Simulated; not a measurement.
# InGaAs2: how the settings move a single-point run

Question: which choices in the input matter for InGaAs2?

Method: reference: DFT, PBE, plane waves, PAW.

1 further run of the same task is left out (it didn't finish). Runs told in other sessions of the task aren't counted.

## 1. The system as given

It takes space group P-4m2 (No. 115, tetragonal). Conventional cell: a = 4.156 Å, b = 4.156 Å, c = 5.914 Å, α = 90.00°, β = 90.00°, γ = 90.00°. Around In (site symmetry -4m2) lie 4 As at 2.62 Å. Ga (site symmetry -4m2) is surrounded by 4 As at 2.48 Å. Around As (site symmetry 2mm) lie 2 Ga at 2.48 Å and 2 In at 2.62 Å.

As a file:

```xyz
4
Lattice="4.1560 0.0000 0.0000 0.0000 4.1560 0.0000 0.0000 0.0000 5.9135" Properties=species:S:1:pos:R:3 pbc="T T T"
In    0.0000    0.0000    2.9568
Ga    2.0780    2.0780    0.0000
As    2.0780    0.0000    4.5530
As    0.0000    2.0780    1.3605
```

## 2. Reference

File input.yaml:

```yaml
crystal:
  lattice:
    - [4.1559955089, 0.0, 0.0]
    - [0.0, 4.1559955089, 0.0]
    - [0.0, 0.0, 5.9135293984]
  atoms:
    - { symbol: In, position: [0.0, 0.0, 0.5] }
    - { symbol: Ga, position: [0.5, 0.5, 0.0] }
    - { symbol: As, position: [0.5, 0.0, 0.769927932] }
    - { symbol: As, position: [0.0, 0.5, 0.230072068] }
kpoints:
  mp_grid: { grid: [4, 4, 4] }
hamiltonian:
  xc: pbe
scf:
  occupations: { method: fermi_dirac, width: 0.02 }
  n_extra_bands: 5
output:
  forces: true
  stress: true
  eigenvalues: true
```

On the command line:

```sh
dft run input.yaml --threads 4 --pin off --max-ram 4608MiB --backend cpu --events-out ev --progress --plain --runs-dir out
```

Standard output, cut to the lines that bear on the results:

```text
Warning: RAYON_NUM_THREADS=4 ignored (pool sized by the plan → 4); use --threads N
scf.n_extra_bands = 5 over 28 filled bands (N_el = 56.0): the run solves 33 bands
[...]
Pseudopotentials: kind: paw
Pseudopotential: In, paw, valence charge 13, recommended cutoff 420 eV (normal), In.paw
Pseudopotential: Ga, paw, valence charge 13, recommended cutoff 420 eV (normal), Ga.paw
Pseudopotential: As, paw, valence charge 15, recommended cutoff 420 eV (normal), As.paw
Functional definition: PBE
[...]
Crystal: 4 atoms, lattice volume = 102.140 Å³
Basis set: ecut = 420 eV, 1955 PW (Γ), exchange–correlation on 60×60×80 points (8 copies of the dense FFT grid, shifted against one another)
Bands: 33, of which v1, the nominal top of the filled ones, is band 28 counted from 1 (27 counted from 0)
Symmetry: 8 space group operations
Space group: P-4m2 (ITA 115), of the structure as read, at distance tolerance 4.7e-5 Å
k-points: 18 of 64 (time reversal used)
[...]
SCF iter   1: F=—  HF=-19094.114087 eV  |F-HF|=—  |Δ(HF+E_count)|=         —  Δρ=1.66e-3  dr2=4.97e-3  ethr=1.77e-3  ⟨swp⟩=6.4  Hψ=2346  notcnv=0
[...]
SCF iter   7: F=-19094.110825 eV  HF=-19094.110825 eV  |F-HF|=1.12e-9  |Δ(HF+E_count)|=   2.32e-9  Δρ=1.94e-6  dr2=2.97e-9  ethr=1.79e-10  ⟨swp⟩=4.1  Hψ=2066  notcnv=0
[...]
SCF converged after 7 iterations
Free energy (F): -19094.110825 eV
[...]
E sigma→0 (E₀):  -19094.110390 eV
Entropy (-TS):   -0.000871 eV (-0.218 meV/atom)
Fermi energy:    7.841895 eV
[...]
--- Forces (eV/Å), atoms counted from 1 ---
  atom   1  In     0.00000000     0.00000000     0.00000000
  atom   2  Ga     0.00000000     0.00000000     0.00000000
  atom   3  As    -0.00000000     0.00000000     0.02770499
  atom   4  As     0.00000000     0.00000000    -0.02770499
[...]
--- Stress (GPa, compression-positive) ---
        2.826291       0.000000      -0.000000
        0.000000       2.826291       0.000000
       -0.000000       0.000000       2.172601
  P = ⅓ Tr σ = 2.6084 GPa (26.084 kbar)
--- Band table (eV; the first three rows and the last of 18) ---
[...]
```

Run time: 2.8 s. Hardware: 4 threads of Arm Neoverse N1, shared host; peak memory 0.39 GiB.

## 3. Variant: occupations.method gaussian, occupations.width 0.5

input.yaml: that of step 2 with these lines changed.

```diff
@@ -15,3 +15,3 @@
 scf:
-  occupations: { method: fermi_dirac, width: 0.02 }
+  occupations: { method: gaussian, width: 0.5 }
   n_extra_bands: 5
```

On the command line:

```sh
dft run input.yaml --threads 4 --pin off --max-ram 4608MiB --backend cpu --events-out ev --progress --plain --runs-dir out
```

Standard output, cut to the lines that bear on the results:

```text
Warning: RAYON_NUM_THREADS=4 ignored (pool sized by the plan → 4); use --threads N
scf.n_extra_bands = 5 over 28 filled bands (N_el = 56.0): the run solves 33 bands
[...]
Pseudopotentials: kind: paw
Pseudopotential: In, paw, valence charge 13, recommended cutoff 420 eV (normal), In.paw
Pseudopotential: Ga, paw, valence charge 13, recommended cutoff 420 eV (normal), Ga.paw
Pseudopotential: As, paw, valence charge 15, recommended cutoff 420 eV (normal), As.paw
Functional definition: PBE
[...]
Crystal: 4 atoms, lattice volume = 102.140 Å³
Basis set: ecut = 420 eV, 1955 PW (Γ), exchange–correlation on 60×60×80 points (8 copies of the dense FFT grid, shifted against one another)
Bands: 33, of which v1, the nominal top of the filled ones, is band 28 counted from 1 (27 counted from 0)
Symmetry: 8 space group operations
Space group: P-4m2 (ITA 115), of the structure as read, at distance tolerance 4.7e-5 Å
k-points: 18 of 64 (time reversal used)
[...]
SCF iter   1: F=—  HF=-19094.130008 eV  |F-HF|=—  |Δ(HF+E_count)|=         —  Δρ=1.72e-3  dr2=5.33e-3  ethr=1.77e-3  ⟨swp⟩=5.1  Hψ=2095  notcnv=0
[...]
SCF iter   8: F=-19094.126673 eV  HF=-19094.126673 eV  |F-HF|=5.80e-9  |Δ(HF+E_count)|=   1.42e-7  Δρ=2.42e-6  dr2=6.18e-9  ethr=1.79e-10  ⟨swp⟩=5.3  Hψ=2510  notcnv=0
[...]
SCF converged after 8 iterations
Free energy (F): -19094.126673 eV
[...]
E sigma→0 (E₀):  -19094.110324 eV
Entropy (-TS):   -0.032699 eV (-8.175 meV/atom)
Fermi energy:    8.070976 eV
[...]
--- Forces (eV/Å), atoms counted from 1 ---
  atom   1  In     0.00000000     0.00000000     0.00000000
  atom   2  Ga     0.00000000     0.00000000     0.00000000
  atom   3  As    -0.00000000     0.00000000     0.02245114
  atom   4  As    -0.00000000     0.00000000    -0.02245114
[...]
--- Stress (GPa, compression-positive) ---
        2.842345       0.000000      -0.000000
        0.000000       2.842345       0.000000
       -0.000000       0.000000       2.181465
  P = ⅓ Tr σ = 2.6221 GPa (26.221 kbar)
--- Band table (eV; the first three rows and the last of 18) ---
[...]
```

It took 2.7 s on 4 threads of Arm Neoverse N1, shared host; peak memory 0.39 GiB.

Changing the smearing hardly moves the energy: 0.0 meV/atom. Cost: 8 SCF cycles against 7.

## 4. Changed: xc lda

input.yaml: that of step 2 with these lines changed.

```diff
@@ -13,3 +13,3 @@
 hamiltonian:
-  xc: pbe
+  xc: lda
 scf:
```

On the command line:

```sh
dft run input.yaml --threads 4 --pin off --max-ram 4608MiB --backend cpu --events-out ev --progress --plain --runs-dir out
```

Standard output, cut to the lines that bear on the results:

```text
Warning: RAYON_NUM_THREADS=4 ignored (pool sized by the plan → 4); use --threads N
scf.n_extra_bands = 5 over 28 filled bands (N_el = 56.0): the run solves 33 bands
[...]
Pseudopotentials: kind: paw
Pseudopotential: In, paw, valence charge 13, recommended cutoff 420 eV (normal), In.paw
Pseudopotential: Ga, paw, valence charge 13, recommended cutoff 420 eV (normal), Ga.paw
Pseudopotential: As, paw, valence charge 15, recommended cutoff 420 eV (normal), As.paw
Functional definition: SPW92
[...]
Crystal: 4 atoms, lattice volume = 102.140 Å³
Basis set: ecut = 420 eV, 1955 PW (Γ)
Bands: 33, of which v1, the nominal top of the filled ones, is band 28 counted from 1 (27 counted from 0)
Symmetry: 8 space group operations
Space group: P-4m2 (ITA 115), of the structure as read, at distance tolerance 4.7e-5 Å
k-points: 18 of 64 (time reversal used)
[...]
SCF iter   1: F=—  HF=-18712.330523 eV  |F-HF|=—  |Δ(HF+E_count)|=         —  Δρ=5.97e-3  dr2=2.40e-2  ethr=1.77e-3  ⟨swp⟩=6.4  Hψ=2358  notcnv=0
[...]
SCF iter   6: F=-18712.321079 eV  HF=-18712.321079 eV  |F-HF|=4.09e-8  |Δ(HF+E_count)|=   4.48e-7  Δρ=6.44e-6  dr2=4.46e-8  ethr=1.79e-10  ⟨swp⟩=6.6  Hψ=2914  notcnv=0
[...]
SCF converged after 6 iterations
Free energy (F): -18712.321079 eV
[...]
E sigma→0 (E₀):  -18712.320645 eV
Entropy (-TS):   -0.000867 eV (-0.217 meV/atom)
Fermi energy:    7.530335 eV
[...]
--- Forces (eV/Å), atoms counted from 1 ---
  atom   1  In     0.00000000     0.00000000     0.00000000
  atom   2  Ga     0.00000000     0.00000000     0.00000000
  atom   3  As    -0.00000000     0.00000000    -0.00722951
  atom   4  As    -0.00000000     0.00000000     0.00722951
[...]
--- Stress (GPa, compression-positive) ---
       -1.782787       0.000000      -0.000000
        0.000000      -1.782787       0.000000
       -0.000000       0.000000      -2.579290
  P = ⅓ Tr σ = -2.0483 GPa (-20.483 kbar)
--- Band table (eV; the first three rows and the last of 18) ---
[...]
```

Wall time 2.6 s (4 threads of Arm Neoverse N1, shared host); peak memory 0.38 GiB.

A change of functional puts the total energy on another scale; the pressure goes from 2.6 to -2.0 GPa and the largest force goes from 0.03 to 0.01 eV/Å. At this fixed cell a lower pressure means that this functional prefers a smaller volume than the reference.

## 5. Changed: ecutwfc 200

input.yaml: that of step 2 with these lines changed.

```diff
@@ -21 +21,3 @@
   eigenvalues: true
+basis:
+  ecutwfc: 200
```

On the command line:

```sh
dft run input.yaml --threads 4 --pin off --max-ram 4608MiB --backend cpu --events-out ev --progress --plain --runs-dir out
```

Standard output, cut to the lines that bear on the results:

```text
Warning: basis.ecutwfc = 200 eV is below the records' recommended 420 eV, and the density's cutoff is lower with it unless basis.ecutrho_ratio is high enough to keep the records' density cutoff: compare with a run at a higher cutoff
Warning: RAYON_NUM_THREADS=4 ignored (pool sized by the plan → 4); use --threads N
scf.n_extra_bands = 5 over 28 filled bands (N_el = 56.0): the run solves 33 bands
[...]
Pseudopotentials: kind: paw
Pseudopotential: In, paw, valence charge 13, recommended cutoff 420 eV (normal), In.paw
Pseudopotential: Ga, paw, valence charge 13, recommended cutoff 420 eV (normal), Ga.paw
Pseudopotential: As, paw, valence charge 15, recommended cutoff 420 eV (normal), As.paw
Functional definition: PBE
[...]
Crystal: 4 atoms, lattice volume = 102.140 Å³
Basis set: ecut = 200 eV, 673 PW (Γ), exchange–correlation on 40×40×60 points (8 copies of the dense FFT grid, shifted against one another)
Bands: 33, of which v1, the nominal top of the filled ones, is band 28 counted from 1 (27 counted from 0)
Symmetry: 8 space group operations
Space group: P-4m2 (ITA 115), of the structure as read, at distance tolerance 4.7e-5 Å
k-points: 18 of 64 (time reversal used)
[...]
SCF iter   1: F=—  HF=-19073.140450 eV  |F-HF|=—  |Δ(HF+E_count)|=         —  Δρ=5.70e-2  dr2=1.52e0  ethr=1.77e-3  ⟨swp⟩=5.4  Hψ=2043  notcnv=0
[...]
SCF iter   8: F=-19068.285094 eV  HF=-19068.285094 eV  |F-HF|=8.91e-9  |Δ(HF+E_count)|=   1.89e-7  Δρ=3.71e-6  dr2=9.90e-9  ethr=1.79e-10  ⟨swp⟩=8.6  Hψ=2016  notcnv=0
[...]
SCF converged after 8 iterations
Free energy (F): -19068.285094 eV
[...]
E sigma→0 (E₀):  -19068.284659 eV
Entropy (-TS):   -0.000870 eV (-0.217 meV/atom)
Fermi energy:    7.720870 eV
[...]
--- Forces (eV/Å), atoms counted from 1 ---
  atom   1  In     0.00000000     0.00000000     0.00000000
  atom   2  Ga     0.00000000     0.00000000     0.00000000
  atom   3  As    -0.00000000     0.00000000     0.30324987
  atom   4  As    -0.00000000     0.00000000    -0.30324987
[...]
--- Stress (GPa, compression-positive) ---
        2.443462       0.000000      -0.000000
        0.000000       2.443462       0.000000
       -0.000000       0.000000       1.695799
  P = ⅓ Tr σ = 2.1942 GPa (21.942 kbar)
--- Band table (eV; the first three rows and the last of 18) ---
[...]
```

It took 1.3 s on 4 threads of Arm Neoverse N1, shared host; peak memory 0.33 GiB.

Changing the cutoff moves the energy by +6.46 eV/atom, and the pressure goes from 2.6 to 2.2 GPa and the largest force goes from 0.03 to 0.30 eV/Å. The lower cutoff gives the higher energy: the smaller basis describes the state less well. The log warns that the cutoff is under what these potentials recommend, so the shift is basis error. Cost: 8 SCF cycles against 7, 1.3 s against 2.8 s.

## 6. Changing settings: occupations.method cold, occupations.width 0.5

input.yaml: that of step 2 with these lines changed.

```diff
@@ -15,3 +15,3 @@
 scf:
-  occupations: { method: fermi_dirac, width: 0.02 }
+  occupations: { method: cold, width: 0.5 }
   n_extra_bands: 5
```

On the command line:

```sh
dft run input.yaml --threads 4 --pin off --max-ram 4608MiB --backend cpu --events-out ev --progress --plain --runs-dir out
```

Standard output, cut to the lines that bear on the results:

```text
Warning: RAYON_NUM_THREADS=4 ignored (pool sized by the plan → 4); use --threads N
scf.n_extra_bands = 5 over 28 filled bands (N_el = 56.0): the run solves 33 bands
[...]
Pseudopotentials: kind: paw
Pseudopotential: In, paw, valence charge 13, recommended cutoff 420 eV (normal), In.paw
Pseudopotential: Ga, paw, valence charge 13, recommended cutoff 420 eV (normal), Ga.paw
Pseudopotential: As, paw, valence charge 15, recommended cutoff 420 eV (normal), As.paw
Functional definition: PBE
[...]
Crystal: 4 atoms, lattice volume = 102.140 Å³
Basis set: ecut = 420 eV, 1955 PW (Γ), exchange–correlation on 60×60×80 points (8 copies of the dense FFT grid, shifted against one another)
Bands: 33, of which v1, the nominal top of the filled ones, is band 28 counted from 1 (27 counted from 0)
Symmetry: 8 space group operations
Space group: P-4m2 (ITA 115), of the structure as read, at distance tolerance 4.7e-5 Å
[...]
Free energy (F): -19094.082746 eV
[...]
E sigma→0 (E₀):  -19094.109574 eV
Entropy (-TS):   0.080484 eV (20.121 meV/atom)
Fermi energy:    7.782144 eV
Step filling:    the computed levels leave a gap of 0.0000 eV = 0.0 smearing widths at the electron count; against every level under it full and every level over it empty, smearing changes F+E_penalty+E_count by +27.272 meV and its σ→0 estimate by +0.444 meV
[...]
--- Forces (eV/Å), atoms counted from 1 ---
  atom   1  In     0.00000000     0.00000000     0.00000000
  atom   2  Ga     0.00000000     0.00000000     0.00000000
  atom   3  As    -0.00000000     0.00000000    -0.01366003
  atom   4  As    -0.00000000     0.00000000     0.01366003
[...]
--- Stress (GPa, compression-positive) ---
        2.526583       0.000000      -0.000000
        0.000000       2.526583       0.000000
       -0.000000       0.000000       1.986484
  P = ⅓ Tr σ = 2.3466 GPa (23.466 kbar)
--- Band table (eV; the first three rows and the last of 18) ---
[...]
```

Run time: 3 s. Hardware: 4 threads of Arm Neoverse N1, shared host; peak memory 0.39 GiB.

Changing the smearing hardly moves the energy: +0.2 meV/atom. Cost: 9 SCF cycles against 7.

## 7. Variant: occupations.method methfessel_paxton, occupations.width 0.5

input.yaml: that of step 2 with these lines changed.

```diff
@@ -15,3 +15,3 @@
 scf:
-  occupations: { method: fermi_dirac, width: 0.02 }
+  occupations: { method: methfessel_paxton, width: 0.5 }
   n_extra_bands: 5
```

On the command line:

```sh
dft run input.yaml --threads 4 --pin off --max-ram 4608MiB --backend cpu --events-out ev --progress --plain --runs-dir out
```

Standard output, cut to the lines that bear on the results:

```text
Warning: RAYON_NUM_THREADS=4 ignored (pool sized by the plan → 4); use --threads N
scf.n_extra_bands = 5 over 28 filled bands (N_el = 56.0): the run solves 33 bands
[...]
Pseudopotentials: kind: paw
Pseudopotential: In, paw, valence charge 13, recommended cutoff 420 eV (normal), In.paw
Pseudopotential: Ga, paw, valence charge 13, recommended cutoff 420 eV (normal), Ga.paw
Pseudopotential: As, paw, valence charge 15, recommended cutoff 420 eV (normal), As.paw
Functional definition: PBE
[...]
Crystal: 4 atoms, lattice volume = 102.140 Å³
Basis set: ecut = 420 eV, 1955 PW (Γ), exchange–correlation on 60×60×80 points (8 copies of the dense FFT grid, shifted against one another)
Bands: 33, of which v1, the nominal top of the filled ones, is band 28 counted from 1 (27 counted from 0)
Symmetry: 8 space group operations
Space group: P-4m2 (ITA 115), of the structure as read, at distance tolerance 4.7e-5 Å
[...]
Free energy (F): -19094.105904 eV
[...]
E sigma→0 (E₀):  -19094.111327 eV
Entropy (-TS):   0.021693 eV (5.423 meV/atom)
Fermi energy:    7.860699 eV
Step filling:    the computed levels leave a gap of 0.0000 eV = 0.0 smearing widths at the electron count; against every level under it full and every level over it empty, smearing changes F+E_penalty+E_count by +4.068 meV and its σ→0 estimate by -1.355 meV
[...]
--- Forces (eV/Å), atoms counted from 1 ---
  atom   1  In     0.00000000     0.00000000     0.00000000
  atom   2  Ga     0.00000000     0.00000000     0.00000000
  atom   3  As    -0.00000000     0.00000000     0.01204402
  atom   4  As     0.00000000     0.00000000    -0.01204402
[...]
--- Stress (GPa, compression-positive) ---
        2.716852       0.000000      -0.000000
        0.000000       2.716852       0.000000
       -0.000000       0.000000       2.037973
  P = ⅓ Tr σ = 2.4906 GPa (24.906 kbar)
--- Band table (eV; the first three rows and the last of 18) ---
[...]
```

Wall time 3 s (4 threads of Arm Neoverse N1, shared host); peak memory 0.39 GiB.

Changing the smearing hardly moves the energy: -0.2 meV/atom. Cost: 8 SCF cycles against 7.

## 8. Variant: occupations.method methfessel_paxton, occupations.width 0.001

input.yaml: that of step 2 with these lines changed.

```diff
@@ -15,3 +15,3 @@
 scf:
-  occupations: { method: fermi_dirac, width: 0.02 }
+  occupations: { method: methfessel_paxton, width: 0.001 }
   n_extra_bands: 5
```

On the command line:

```sh
dft run input.yaml --threads 4 --pin off --max-ram 4608MiB --backend cpu --events-out ev --progress --plain --runs-dir out
```

Standard output, cut to the lines that bear on the results:

```text
Warning: RAYON_NUM_THREADS=4 ignored (pool sized by the plan → 4); use --threads N
scf.n_extra_bands = 5 over 28 filled bands (N_el = 56.0): the run solves 33 bands
[...]
Pseudopotentials: kind: paw
Pseudopotential: In, paw, valence charge 13, recommended cutoff 420 eV (normal), In.paw
Pseudopotential: Ga, paw, valence charge 13, recommended cutoff 420 eV (normal), Ga.paw
Pseudopotential: As, paw, valence charge 15, recommended cutoff 420 eV (normal), As.paw
Functional definition: PBE
[...]
Crystal: 4 atoms, lattice volume = 102.140 Å³
Basis set: ecut = 420 eV, 1955 PW (Γ), exchange–correlation on 60×60×80 points (8 copies of the dense FFT grid, shifted against one another)
Bands: 33, of which v1, the nominal top of the filled ones, is band 28 counted from 1 (27 counted from 0)
Symmetry: 8 space group operations
Space group: P-4m2 (ITA 115), of the structure as read, at distance tolerance 4.7e-5 Å
[...]
Free energy (F): -19094.109967 eV
[...]
E sigma→0 (E₀):  -19094.109965 eV
Entropy (-TS):   -0.000009 eV (-0.002 meV/atom)
Fermi energy:    7.841834 eV
Step filling:    the computed levels leave a gap of 0.0000 eV = 0.0 smearing widths at the electron count; against every level under it full and every level over it empty, smearing changes F+E_penalty+E_count by -8.82e-3 meV and its σ→0 estimate by -6.61e-3 meV
[...]
--- Forces (eV/Å), atoms counted from 1 ---
  atom   1  In     0.00000000     0.00000000     0.00000000
  atom   2  Ga     0.00000000     0.00000000     0.00000000
  atom   3  As    -0.00000000     0.00000000     0.02773099
  atom   4  As    -0.00000000     0.00000000    -0.02773099
[...]
--- Stress (GPa, compression-positive) ---
        2.826441       0.000000      -0.000000
        0.000000       2.826441       0.000000
       -0.000000       0.000000       2.172933
  P = ⅓ Tr σ = 2.6086 GPa (26.086 kbar)
--- Band table (eV; the first three rows and the last of 18) ---
[...]
```

It took 3.7 s on 4 threads of Arm Neoverse N1, shared host; peak memory 0.39 GiB.

Changing the smearing leaves the energy as it was (+0.1 meV/atom). Cost: 12 SCF cycles against 7.

## 9. All runs together

| run | ending | energy change | pressure (GPa) | gap (eV) | force (eV/Å) | cycles | time |
| --- | --- | --- | --- | --- | --- | --- | --- |
| reference | converged | 0 | 2.6 | 0.00 | 0.03 | 7 | 2.8 s |
| 1: occupations.method gaussian, occupations.width 0.5 | converged | 0.0 meV/atom (σ→0) | 2.6 | 0.00 | 0.02 | 8 | 2.7 s |
| 2: xc lda | converged | not comparable | -2.0 | 0.00 | 0.01 | 6 | 2.6 s |
| 3: ecutwfc 200 | converged | +6.46 eV/atom | 2.2 | 0.00 | 0.30 | 8 | 1.3 s |
| 4: occupations.method cold, occupations.width 0.5 | converged | +0.2 meV/atom (σ→0) | 2.3 | 0.00 | 0.01 | 9 | 3 s |
| 5: occupations.method methfessel_paxton, occupations.width 0.5 | converged | -0.2 meV/atom (σ→0) | 2.5 | 0.00 | 0.01 | 8 | 3 s |
| 6: occupations.method methfessel_paxton, occupations.width 0.001 | converged | +0.1 meV/atom (σ→0) | 2.6 | 0.00 | 0.03 | 12 | 3.7 s |

Residual by cycle in the longest SCF loop of each run; runs are numbered as in the table. The quantity is the density residual dr2, in eV.

| cycle | reference | run 1 | run 2 | run 3 | run 4 | run 5 | run 6 |
| --- | --- | --- | --- | --- | --- | --- | --- |
| 1 | 0.00497 | 0.00533 | 0.024 | 1.52 | 0.00567 | 0.00491 | 0.00497 |
| 2 | 0.00317 | 0.00116 | 0.00796 | 2.27 | 0.0022 | 0.00104 | 0.00189 |
| 3 | 4.8e-5 | 1.9e-4 | 2.5e-4 | 0.0494 | 5.0e-4 | 1.6e-4 | 0.00115 |
| 4 | 6.7e-6 | 4.0e-5 | 1.1e-5 | 0.0323 | 1.4e-4 | 3.4e-5 | 7.6e-4 |
| 5 | 5.9e-7 | 8.3e-6 | 1.4e-6 | 1.5e-4 | 3.8e-5 | 7.0e-6 | 4.7e-4 |
| 6 | 1.7e-7 | 6.5e-7 | 4.5e-8 | 1.7e-5 | 6.5e-6 | 5.7e-7 | 1.5e-4 |
| 7 | 3.0e-9 | 1.2e-7 | - | 3.3e-7 | 2.0e-6 | 1.1e-7 | 1.5e-5 |
| 8 | - | 6.2e-9 | - | 9.9e-9 | 2.4e-7 | 5.6e-9 | 1.7e-6 |
| 9 | - | - | - | - | 4.0e-8 | - | 6.6e-7 |
| 10 | - | - | - | - | - | - | 4.7e-7 |
| 11 | - | - | - | - | - | - | 1.0e-7 |
| 12 | - | - | - | - | - | - | 1.1e-8 |

What this shows: Semilocal functionals close small gaps, so the missing gap need not be the real solid's. Run 3 ran under the cutoff that the potentials recommend, as the log warns, so basis error is mixed into its values, and swamps them where the cutoff is far short. Of the variants the dearest is «occupations.method methfessel_paxton, occupations.width 0.001» (3.7 s), the cheapest «ecutwfc 200» (1.3 s), on a shared host.
